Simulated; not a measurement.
# C₇H₁₁FO₂Ti: single points with varied inputs, part 2 of 2

Gaussian basis; the settings change from run to run.

### Step 8. revPBE0/pcseg-2

This run has charge +1, multiplicity 2, finite nuclei.

File in.yaml:

```yaml
crystal:
  periodic: [false, false, false]
  atoms:
    - {symbol: C, position_ang: [1.370375, -0.930993, -2.417553]}
    - {symbol: O, position_ang: [0.972670, -0.487781, -1.149223]}
    - {symbol: Ti, position_ang: [-0.718523, -0.038391, -0.673778]}
    - {symbol: O, position_ang: [-1.752524, -1.464203, -1.146553]}
    - {symbol: F, position_ang: [-1.141295, 1.185975, -1.907546]}
    - {symbol: C, position_ang: [-1.835957, -0.145155, 1.400500]}
    - {symbol: C, position_ang: [-1.780235, 1.209868, 1.021333]}
    - {symbol: C, position_ang: [-0.423361, 1.604865, 1.031640]}
    - {symbol: C, position_ang: [0.367349, 0.503866, 1.421255]}
    - {symbol: C, position_ang: [1.847611, 0.478499, 1.562740]}
    - {symbol: C, position_ang: [-0.514488, -0.583251, 1.630067]}
    - {symbol: H, position_ang: [2.462422, -0.902155, -2.484898]}
    - {symbol: H, position_ang: [0.961200, -0.295925, -3.213238]}
    - {symbol: H, position_ang: [1.041852, -1.963152, -2.590374]}
    - {symbol: H, position_ang: [-1.955171, -1.635045, -2.069945]}
    - {symbol: H, position_ang: [-2.721276, -0.761204, 1.433803]}
    - {symbol: H, position_ang: [-2.616497, 1.824235, 0.721780]}
    - {symbol: H, position_ang: [-0.045600, 2.575322, 0.741690]}
    - {symbol: H, position_ang: [2.291591, 1.404103, 1.194685]}
    - {symbol: H, position_ang: [2.277313, -0.348847, 0.994830]}
    - {symbol: H, position_ang: [2.131227, 0.360134, 2.612011]}
    - {symbol: H, position_ang: [-0.218682, -1.590765, 1.886755]}
basis:
  gaussian: {orbitals: pcseg-2, nuclear_model: gaussian}
total_charge: 1
magnetization: {spin_polarized: true, initial_magnetization: 1}
hamiltonian: {xc: {name: revPBE0}}
output: {forces: true}
```

Launch:

```bash
$ dft run in.yaml --threads 4 --pin off --events-out ev --progress --plain --max-ram 66560MiB --backend cuda --devices 0, --max-vram 37GiB
```

The log of the run (excerpt; [...] marks lines left out):

```text
Functional definition: revPBE0
  name "revPBE0"
  cite "Zhang & Yang, Phys. Rev. Lett. 80, 890 (1998) doi:10.1103/PhysRevLett.80.890"
  cite "Adamo & Barone, J. Chem. Phys. 110, 6158 (1999) doi:10.1063/1.478522"
  cite "Perdew, Burke & Ernzerhof, Phys. Rev. Lett. 77, 3865 (1996) doi:10.1103/PhysRevLett.77.3865"
[...]
2678 factors; their error is unknown
[...]
mean field -37357.38508200 eV, -1372.8585800185 hartree, gradient 1.5e-6 eV, S^2 0.763555; 4 other end points of the search recorded, 0 dependent functions left out
[...]
reference -37357.38514413 eV, -1372.8585823018 hartree; 50, 49 occupied and 460, 461 virtual orbitals, 2678 factors
Total energy: -37357.38514413 eV, -1372.8585823018 hartree
Atom 0 at     1.370375    -0.930993    -2.417553 Å, force     0.374414    -0.402057    -0.615039 eV/Å
[...]
Atom 12 at     0.961200    -0.295925    -3.213238 Å, force     0.073156     0.079064     0.146576 eV/Å
Atom 13 at     1.041852    -1.963152    -2.590374 Å, force     0.065672     0.076383     0.119638 eV/Å
Atom 14 at    -1.955171    -1.635045    -2.069945 Å, force    -0.174317    -0.114835    -0.052115 eV/Å
Atom 15 at    -2.721276    -0.761204     1.433803 Å, force    -0.041981    -0.013580     0.123204 eV/Å
Atom 16 at    -2.616497     1.824235     0.721780 Å, force    -0.025291     0.065129     0.059854 eV/Å
Atom 17 at    -0.045600     2.575322     0.741690 Å, force    -0.041434     0.009995     0.044454 eV/Å
Atom 18 at     2.291591     1.404103     1.194685 Å, force    -0.037567    -0.018872     0.071943 eV/Å
Atom 19 at     2.277313    -0.348847     0.994830 Å, force    -0.052144    -0.072186     0.220229 eV/Å
Atom 20 at     2.131227     0.360134     2.612011 Å, force    -0.050546    -0.075785     0.085230 eV/Å
Atom 21 at    -0.218682    -1.590765     1.886755 Å, force    -0.033692     0.022784     0.050377 eV/Å
Dipole moment:     0.168568    -0.025991     0.608449 e Å
```

It took 34 s on 1 × H100 (card shared with other runs) with 4 threads, shared host; peak host memory 1.4 GiB.

Largest force 2.543 eV/Å, ⟨S²⟩ 0.764.

### Step 9. r2SCAN0/def2-SVP

Set apart from the defaults: atoms shaken by 0.03 Å, a point charge of 0.50 e beside it, the search for lower states set to off.

File in.yaml:

```yaml
crystal:
  periodic: [false, false, false]
  atoms:
    - {symbol: C, position_ang: [1.369520, -0.924019, -2.453578]}
    - {symbol: O, position_ang: [0.958150, -0.484462, -1.095612]}
    - {symbol: Ti, position_ang: [-0.725579, -0.101185, -0.669059]}
    - {symbol: O, position_ang: [-1.728287, -1.503461, -1.152190]}
    - {symbol: F, position_ang: [-1.145577, 1.152445, -1.946533]}
    - {symbol: C, position_ang: [-1.864272, -0.186756, 1.428460]}
    - {symbol: C, position_ang: [-1.773958, 1.212389, 0.980220]}
    - {symbol: C, position_ang: [-0.436872, 1.624783, 1.026936]}
    - {symbol: C, position_ang: [0.385748, 0.434840, 1.497684]}
    - {symbol: C, position_ang: [1.801258, 0.469966, 1.553361]}
    - {symbol: C, position_ang: [-0.505950, -0.588516, 1.635959]}
    - {symbol: H, position_ang: [2.491024, -0.841151, -2.516095]}
    - {symbol: H, position_ang: [0.932213, -0.287893, -3.211618]}
    - {symbol: H, position_ang: [0.997780, -1.946433, -2.565861]}
    - {symbol: H, position_ang: [-1.989735, -1.680984, -2.028218]}
    - {symbol: H, position_ang: [-2.744359, -0.725445, 1.431924]}
    - {symbol: H, position_ang: [-2.694593, 1.758389, 0.724743]}
    - {symbol: H, position_ang: [-0.056594, 2.538584, 0.739855]}
    - {symbol: H, position_ang: [2.327715, 1.391121, 1.192240]}
    - {symbol: H, position_ang: [2.291775, -0.362038, 0.983482]}
    - {symbol: H, position_ang: [2.156648, 0.411021, 2.591860]}
    - {symbol: H, position_ang: [-0.184019, -1.617695, 1.913525]}
basis:
  gaussian: {orbitals: def2-SVP, point_charges: [{charge: 0.50, position_ang: [6.039, -0.936, 0.591]}]}
hamiltonian: {xc: {name: r2SCAN0}}
scf: {lower_state_search: off}
output: {forces: true}
```

Launch:

```bash
$ dft run in.yaml --threads 4 --pin off --events-out ev --progress --plain --max-ram 66560MiB --backend cpu
```

The log of the run:

```text
Functional definition: r2SCAN0
  name "r2SCAN0"
  cite "Bursch, Neugebauer, Ehlert & Grimme, J. Chem. Phys. 156, 134105 (2022) doi:10.1063/5.0086040"
  cite "Furness, Kaplan, Ning, Perdew & Sun, J. Phys. Chem. Lett. 11, 8208 (2020) doi:10.1021/acs.jpclett.0c02405"
  cite "Furness, Kaplan, Ning, Perdew & Sun, J. Phys. Chem. Lett. 11, 9248 (2020) doi:10.1021/acs.jpclett.0c03077"
  parent r2scan
  parameter a = 0.25
  parameter k0 = 0.174
  parameter k1 = 0.065
  parameter a1 = 4.9479
  exchange = (1 - a)*r2scan_x(k0 = k0, k1 = k1, a1 = a1) + a*exact_x
  correlation = r2scan_c
these checks for a lower state are left out or cut short: stability, starts, cluster_reference, orbital_swaps, neighbouring_geometries, increment
2324 factors; integrals over basis functions are off by at most 1.4e-3 eV
mean field evaluation 1: about -37325.6098 eV, gradient 9.2e1 eV
mean field evaluation 2: about -36996.0280 eV, gradient 4.3e2 eV
mean field evaluation 4: about -37342.2626 eV, gradient 2.7e1 eV
mean field evaluation 8: about -37343.9206 eV, gradient 4.4e-1 eV
mean field evaluation 16: about -37344.4476 eV, gradient 3.3e-3 eV
mean field -37344.44763857 eV, -1372.3831377416 hartree, gradient 4.3e-6 eV, S^2 0.000000; 0 other end points of the search recorded, 0 dependent functions left out
the calculation of the forces begins
reference -37344.44766687 eV, -1372.3831387816 hartree; 50, 50 occupied and 176, 176 virtual orbitals, 2324 factors
Total energy: -37344.44766687 eV, -1372.3831387816 hartree
Atom 0 at     1.369520    -0.924019    -2.453578 Å, force     0.248790     0.482103     2.468223 eV/Å
Atom 1 at     0.958150    -0.484462    -1.095612 Å, force     1.087632    -0.611872    -2.119178 eV/Å
Atom 2 at    -0.725579    -0.101185    -0.669059 Å, force    -0.772573     1.548181    -0.548228 eV/Å
Atom 3 at    -1.728287    -1.503461    -1.152190 Å, force     0.585992     0.293982     1.442322 eV/Å
Atom 4 at    -1.145577     1.152445    -1.946533 Å, force     0.382981    -1.214952     1.103574 eV/Å
Atom 5 at    -1.864272    -0.186756     1.428460 Å, force     3.274101     3.491313    -1.249435 eV/Å
Atom 6 at    -1.773958     1.212389     0.980220 Å, force    -1.054919    -1.818144     1.119268 eV/Å
Atom 7 at    -0.436872     1.624783     1.026936 Å, force     0.280781    -4.359163     1.359865 eV/Å
Atom 8 at     0.385748     0.434840     1.497684 Å, force    -3.090918     4.551859    -2.469035 eV/Å
Atom 9 at     1.801258     0.469966     1.553361 Å, force     3.932734    -0.238001     0.187525 eV/Å
Atom 10 at    -0.505950    -0.588516     1.635959 Å, force    -1.290436    -2.852972     1.101836 eV/Å
Atom 11 at     2.491024    -0.841151    -2.516095 Å, force    -1.017901    -0.297684     0.052353 eV/Å
Atom 12 at     0.932213    -0.287893    -3.211618 Å, force    -0.276679     0.390858    -0.282138 eV/Å
Atom 13 at     0.997780    -1.946433    -2.565861 Å, force     0.314926    -0.146996    -0.237922 eV/Å
Atom 14 at    -1.989735    -1.680984    -2.028218 Å, force    -0.516907    -0.348865    -1.587415 eV/Å
Atom 15 at    -2.744359    -0.725445     1.431924 Å, force    -1.734968    -1.464640     0.125461 eV/Å
Atom 16 at    -2.694593     1.758389     0.724743 Å, force     0.684199     0.116620    -0.097857 eV/Å
Atom 17 at    -0.056594     2.538584     0.739855 Å, force     0.927272     2.128804    -0.636066 eV/Å
Atom 18 at     2.327715     1.391121     1.192240 Å, force    -1.014637    -0.412657    -0.046760 eV/Å
Atom 19 at     2.291775    -0.362038     0.983482 Å, force    -0.521433     0.369381     0.397666 eV/Å
Atom 20 at     2.156648     0.411021     2.591860 Å, force    -0.027882    -0.294613     0.126593 eV/Å
Atom 21 at    -0.184019    -1.617695     1.913525 Å, force    -0.386259     0.684708    -0.212775 eV/Å
Dipole moment:    -0.002844    -0.219890    -0.095178 e Å
Checks for a lower state left out: stability, starts, cluster_reference, orbital_swaps, neighbouring_geometries, increment
```

Run time: 24 s. Hardware: 4 threads, shared host; peak memory 0.78 GiB.

Largest force 6.031 eV/Å, dipole 1.15 D.

### Step 10. All runs side by side

| level | charge | multiplicity | geometry | functions | energy (eV) | time |
| --- | --- | --- | --- | --- | --- | --- |
| r2SCAN/STO-3G | 0 | 1 | relaxed | 79 | -36939.405 | 13 s |
| revPBE0/STO-3G | 1 | 2 | shaken | 79 | -36933.413 | 37 s |
| B97/def2-TZVPD | 0 | 1 | shaken | 526 | -37367.323 | 68 s |
| B3LYP5/6-31G | 0 | 3 | shaken | 141 | -37348.556 | 2 min |
| r2SCAN/x2c-TZVPPall | 0 | 1 | relaxed | 528 | -37494.930 | 19 s |
| PBEsol/def2-mTZVPP | 0 | 1 | shaken, point charge | 293 | -37273.109 | 20 s |
| revPBE0/pcseg-2 | 1 | 2 | relaxed | 510 | -37357.385 | 34 s |
| r2SCAN0/def2-SVP | 0 | 1 | shaken, point charge | 226 | -37344.448 | 24 s |

### Step 11. Results

The summary covers parts 1 to 2.

| quantity | value |
| --- | --- |
| runs | 8 |
| quickest | r2SCAN/STO-3G, 13 s |
| slowest | B3LYP5/6-31G, 2 min |
| spread of total energies, same state and geometry | 555.5 eV |

In words: B3LYP5/6-31G took 10 times as long as r2SCAN/STO-3G. The jobs differ in tasks and options as well as level. The totals spread over 556 eV; they can't be compared across methods or bases. Some of these runs are scalar-relativistic and others not, which shifts the totals of all-electron atoms past neon by eV; core potentials, where a basis has them, take the core out of the total altogether. At the PBE0-D4/def2-TZVP geometry and in the same state, runs without warnings or point charges leave forces up to 3.81 eV/Å (r2SCAN/STO-3G), against 4.6 eV/Å where the atoms were moved.

Hardware for the timed runs behind this: 4 threads (processor not recorded), plus one NVIDIA H100 GPU for 3 of the runs. Some GPUs were shared, and the program was a development build.
